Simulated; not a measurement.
# MgB2: response to strain

MgB2 is deformed so: equal xx and yy strain of -1 %. What stress and forces result, by LAPW, PAW and all-electron datasets made for the crystal?

Program: an electronic-structure code. Level of theory: DFT LDA, scalar-relativistic. These are calculated values, not measurements.

### Step 1. The structure to begin with

Symmetry: P6/mmm, No. 191, hexagonal system. The conventional cell has a = 3.085 Å, b = 3.085 Å, c = 3.523 Å, α = 90.00°, β = 90.00°, γ = 120.00°. Mg (site symmetry 6/mmm) is surrounded by 12 B at 2.51 Å. Around B (site symmetry -6m2) lie 3 B at 1.78 Å and 6 Mg at 2.51 Å.

As a file:

```cif
data_structure
_symmetry_space_group_name_H-M 'P6/mmm'
_symmetry_Int_Tables_number 191
_cell_length_a 3.0850
_cell_length_b 3.0850
_cell_length_c 3.5230
_cell_angle_alpha 90.000
_cell_angle_beta 90.000
_cell_angle_gamma 120.000
_cell_volume 29.04
loop_
_atom_site_label
_atom_site_type_symbol
_atom_site_symmetry_multiplicity
_atom_site_Wyckoff_symbol
_atom_site_fract_x
_atom_site_fract_y
_atom_site_fract_z
_atom_site_occupancy
Mg1 Mg 1 a 0.00000 0.00000 0.00000 1
B1 B 2 d 0.33333 0.66667 0.50000 1
```

The file gives the conventional cell by its symmetry; the runs use the cell typed in the input.

Atoms are numbered in the order of the input: Mg1, B2, B3.

### Step 2. After the deformation

Space group P6/mmm before, P6/mmm after.

### Step 3. All-electron LAPW

input.yaml

```yaml
crystal:
  lattice:
    - [3.0541506984, 0.0, 0.0]
    - [-1.5270753493, 2.6449720919, 0.0]
    - [0.0, 0.0, 3.523]
  atoms:
    - { symbol: Mg, position: [0.0, 0.0, 0.0] }
    - { symbol: B, position: [0.3333333333, 0.6666666667, 0.5] }
    - { symbol: B, position: [0.6666666667, 0.3333333333, 0.5] }
kpoints:
  mp_grid: { grid: [12, 12, 9] }
  band_path:
    path:
      - [0.0, 0.0, 0.0]
      - [0.5, 0.0, 0.0]
      - [0.3333333333, 0.3333333333, 0.0]
      - [0.0, 0.0, 0.0]
      - [0.0, 0.0, 0.5]
      - [0.5, 0.0, 0.5]
      - [0.3333333333, 0.3333333333, 0.5]
      - [0.0, 0.0, 0.5]
      - [0.5, 0.0, 0.5]
    npoints: 5
scf:
  occupations: { method: fermi_dirac, width: 0.05 }
hamiltonian:
  xc: lda
  pseudopotentials: { kind: all_electron, lapw: { basis_error: 0.0005 } }
output:
  forces: true
  stress: true
  eigenvalues: true
```

On the command line:

```console
$ dft run input.yaml --threads 1 --pin off --max-ram 6144MiB --backend cpu --events-out ev --progress --plain --runs-dir out
```

Log, shortened:

```text
LAPW: plane waves up to 9.395 Å⁻¹, error target 5.0e-4 eV per atom; small_component_spin mean_spin; B in spheres of 0.882 Å, 5 of its electrons in bands, Dirac shells []; Mg in spheres of 1.077 Å, 10 of its electrons in bands, Dirac shells []
[...]
Pseudopotentials: kind: all_electron
Pseudopotential: Mg, LAPW, valence charge 10, Koelling and Harmon's equation, gaussian nucleus
Pseudopotential: B, LAPW, valence charge 5, Koelling and Harmon's equation, gaussian nucleus
Functional definition: SPW92
[...]
Crystal: 3 atoms, lattice volume = 28.459 Å³
Basis set: ecut = 336.31441929134354 eV, 401 PW (Γ), exchange–correlation at level 2
Bands: 14, of which v1, the nominal top of the filled ones, is band 10 counted from 1 (9 counted from 0)
Symmetry: 24 space group operations
Space group: P6/mmm (ITA 191), of the structure as read, at distance tolerance 3.1e-5 Å
k-points: 95 of 1296
[...]
SCF iter   1: F=—  HF=-6771.778194 eV  |F-HF|=—  |Δ(HF+E_count)|=         —  Δρ=9.14e-2  dr2=4.58e0  ethr=2.29e-2  ⟨swp⟩=2.0  Hψ=9631  notcnv=0
[...]
SCF iter   8: F=-6769.854125 eV  HF=-6769.854125 eV  |F-HF|=1.52e-9  |Δ(HF+E_count)|=   4.82e-8  Δρ=1.61e-6  dr2=1.25e-9  ethr=4.21e-10  ⟨swp⟩=3.0  Hψ=3497  notcnv=0
[...]
NSCF: frozen V_eff on 41 k-points
SCF converged after 8 iterations
Free energy (F): -6769.854125 eV
[...]
E sigma→0 (E₀):  -6769.851758 eV
Entropy (-TS):   -0.004732 eV (-1.577 meV/atom)
Fermi energy:    9.140998 eV
[...]
--- Forces (eV/Å), atoms counted from 1 ---
  atom   1  Mg    -0.00000000    -0.00000000     0.00000000
  atom   2  B     -0.00000000    -0.00000000    -0.00000000
  atom   3  B      0.00000000     0.00000000     0.00000000
[...]
--- Stress (GPa, compression-positive) ---
       -3.368767      -0.000000       0.000000
       -0.000000      -3.368767       0.000000
        0.000000       0.000000      -6.233666
  P = ⅓ Tr σ = -4.3237 GPa (-43.237 kbar)
--- Band table (eV; the first three rows and the last of 95) ---
  k-point 0: bands = ["-160.7252", "-160.7089", "-65.2779", "-32.6919", "-32.6919", "-32.6829", "-3.2362", "6.1122", "9.5868", "9.5868", "10.7145", "15.6314", "15.6314", "17.7668"]
[...]
```

Wall time 8.3 s (1 thread of Intel Xeon 6975P-C (Granite Rapids), shared host); peak memory 0.4 GiB.

This run gives: pressure -4.32 GPa; no gap.

### Step 4. Frozen-core PAW

input.yaml

```yaml
crystal:
  lattice:
    - [3.0541506984, 0.0, 0.0]
    - [-1.5270753493, 2.6449720919, 0.0]
    - [0.0, 0.0, 3.523]
  atoms:
    - { symbol: Mg, position: [0.0, 0.0, 0.0] }
    - { symbol: B, position: [0.3333333333, 0.6666666667, 0.5] }
    - { symbol: B, position: [0.6666666667, 0.3333333333, 0.5] }
kpoints:
  mp_grid: { grid: [12, 12, 9] }
scf:
  occupations: { method: fermi_dirac, width: 0.05 }
hamiltonian:
  xc: lda
  pseudopotentials: { kind: paw }
output:
  forces: true
  stress: true
  eigenvalues: true
  efg: { contact_densities: true }
```

On the command line:

```console
$ dft run input.yaml --threads 1 --pin off --max-ram 6144MiB --backend cpu --events-out ev --progress --plain --runs-dir out
```

Log, shortened:

```text
[...]
Pseudopotentials: kind: paw
Pseudopotential: Mg, paw, valence charge 10, recommended cutoff 420 eV (normal)
Pseudopotential: B, paw, valence charge 3, recommended cutoff 420 eV (normal)
[... 1 set-up line as earlier in the session ...]
[...]
Crystal: 3 atoms, lattice volume = 28.459 Å³
Basis set: ecut = 420 eV, 539 PW (Γ)
Bands: 12, of which v1, the nominal top of the filled ones, is band 8 counted from 1 (7 counted from 0)
[... 2 set-up lines as earlier in the session ...]
k-points: 95 of 1296
[...]
SCF iter   1: F=—  HF=-2201.596126 eV  |F-HF|=—  |Δ(HF+E_count)|=         —  Δρ=6.63e-3  dr2=5.32e-3  ethr=1.77e-3  ⟨swp⟩=5.2  Hψ=6221  notcnv=0
[...]
SCF iter   6: F=-2201.591530 eV  HF=-2201.591530 eV  |F-HF|=1.83e-9  |Δ(HF+E_count)|=   8.11e-8  Δρ=8.00e-6  dr2=1.32e-8  ethr=6.25e-10  ⟨swp⟩=5.0  Hψ=4785  notcnv=0
[...]
--- Stress (GPa, compression-positive) ---
       -3.345686      -0.000000       0.000000
       -0.000000      -3.345686       0.000000
        0.000000       0.000000      -6.268200
  P = ⅓ Tr σ = -4.3199 GPa (-43.199 kbar)
--- PAW observables at the nuclei: V_zz in 10²¹ V/m², potentials from the cell's mean, atoms counted from 1 ---
  atom   1  Mg V_zz =    -0.268071   η = 0.0000   by run symmetry: allowed
            electrostatic potential = -1102.668946 V   contact ρ = 7714.457152 e/Å³
  atom   2  B  V_zz =    +1.802394   η = 0.0000   by run symmetry: allowed
            electrostatic potential = -326.298659 V   contact ρ = 475.866480 e/Å³
  atom   3  B  V_zz =    +1.802394   η = 0.0000   by run symmetry: allowed
            electrostatic potential = -326.298659 V   contact ρ = 475.866480 e/Å³
--- Band table (eV; the first three rows and the last of 95) ---
  k-point 0: bands = ["-65.2397", "-32.6618", "-32.6618", "-32.6502", "-3.1938", "6.1571", "9.6336", "9.6336", "10.7576", "15.6760", "15.6760", "17.8082"]
[...]
```

It took 1.5 s on 1 thread of Intel Xeon 6975P-C (Granite Rapids), shared host; peak memory 0.38 GiB.

In short: pressure -4.32 GPa; no gap; Vzz Mg1 -0.27 (η = 0.00), B2 1.80 (η = 0.00) (10²¹ V/m²).

### Step 5. Datasets made for this crystal

Edit input.yaml of step 4 so:

```diff
@@ -15,3 +15,3 @@
   xc: lda
-  pseudopotentials: { kind: paw }
+  pseudopotentials: { kind: all_electron, datasets: crystal }
 output:
```

On the command line:

```console
$ dft run input.yaml --threads 1 --pin off --max-ram 6144MiB --backend cpu --events-out ev --progress --plain --runs-dir out
```

Log, shortened:

```text
[...]
[... 1 set-up line as earlier in the session ...]
Pseudopotential: Mg, paw, valence charge 10, recommended cutoff 320 eV (normal), Koelling and Harmon's equation, gaussian nucleus
Pseudopotential: B, paw, valence charge 3, recommended cutoff 320 eV (normal), Koelling and Harmon's equation, gaussian nucleus
[... 1 set-up line as earlier in the session ...]
[...]
Crystal: 3 atoms, lattice volume = 28.459 Å³
Basis set: ecut = 320 eV, 365 PW (Γ)
Bands: 8, of which v1, the nominal top of the filled ones, is band 4 counted from 1 (3 counted from 0)
[... 2 set-up lines as earlier in the session ...]
k-points: 95 of 1296
[...]
SCF iter   1: F=—  HF=-6771.253879 eV  |F-HF|=—  |Δ(HF+E_count)|=         —  Δρ=9.59e-2  dr2=4.51e0  ethr=5.52e-2  ⟨swp⟩=2.1  Hψ=4321  notcnv=0
[...]
  atom   3  B      0.00000000     0.00000000     0.00000000
[...]
--- Stress (GPa, compression-positive) ---
       -3.368826      -0.000000       0.000000
       -0.000000      -3.368826       0.000000
        0.000000       0.000000      -6.234097
  P = ⅓ Tr σ = -4.3239 GPa (-43.239 kbar)
  It holds what live shells' own plane waves past their cutoff add
--- PAW observables at the nuclei: V_zz in 10²¹ V/m², potentials from the cell's mean, atoms counted from 1 ---
  atom   1  Mg V_zz =    -0.266110   η = 0.0000   by run symmetry: allowed
            electrostatic potential = -1100.712612 V   contact ρ = 7718.727932 e/Å³
  atom   2  B  V_zz =    +1.819538   η = 0.0000   by run symmetry: allowed
            electrostatic potential = -324.312244 V   contact ρ = 475.896570 e/Å³
  atom   3  B  V_zz =    +1.819538   η = 0.0000   by run symmetry: allowed
            electrostatic potential = -324.312244 V   contact ρ = 475.896570 e/Å³
--- Band table (eV; the first three rows and the last of 95) ---
  k-point 0: bands = ["-3.2362", "6.1122", "9.5866", "9.5866", "10.7145", "15.6312"]
[...]
```

Wall time 4.5 s (1 thread of Intel Xeon 6975P-C (Granite Rapids), shared host); peak memory 0.46 GiB.

This run gives: pressure -4.32 GPa; no gap; Vzz Mg1 -0.27 (η = 0.00), B2 1.82 (η = 0.00) (10²¹ V/m²).

### Step 6. Side by side

Stress (GPa, compression positive):

| method | xx | yy | zz | yz | xz | xy |
| --- | --- | --- | --- | --- | --- | --- |
| LAPW | -3.37 | -3.37 | -6.23 | 0.00 | 0.00 | 0.00 |
| PAW | -3.35 | -3.35 | -6.27 | 0.00 | 0.00 | 0.00 |
| crystal datasets | -3.37 | -3.37 | -6.23 | 0.00 | 0.00 | 0.00 |

| method | pressure (GPa) | Vzz Mg1 (10²¹ V/m²) | Vzz B2 (10²¹ V/m²) | SCF cycles, all passes |
| --- | --- | --- | --- | --- |
| LAPW | -4.32 | – | – | 8 |
| PAW | -4.32 | -0.27 | 1.80 | 6 |
| crystal datasets | -4.32 | -0.27 | 1.82 | 8 |

### Step 7. Summary of results

| quantity | value |
| --- | --- |
| pressure | LAPW -4.32, PAW -4.32, crystal datasets -4.32 GPa |
| largest shear or deviatoric stress (LAPW) | 1.91 GPa |

**Reading.** The largest part of the stress beyond the pressure is 1.91 GPa in size, in the zz component; the atoms are carried along and not relaxed. No run of the undeformed cell stands beside it, so the pressure holds what the given cell had before the change. PAW: stress within 0.03 GPa of LAPW. Crystal datasets: stress within 0.01 GPa of LAPW.
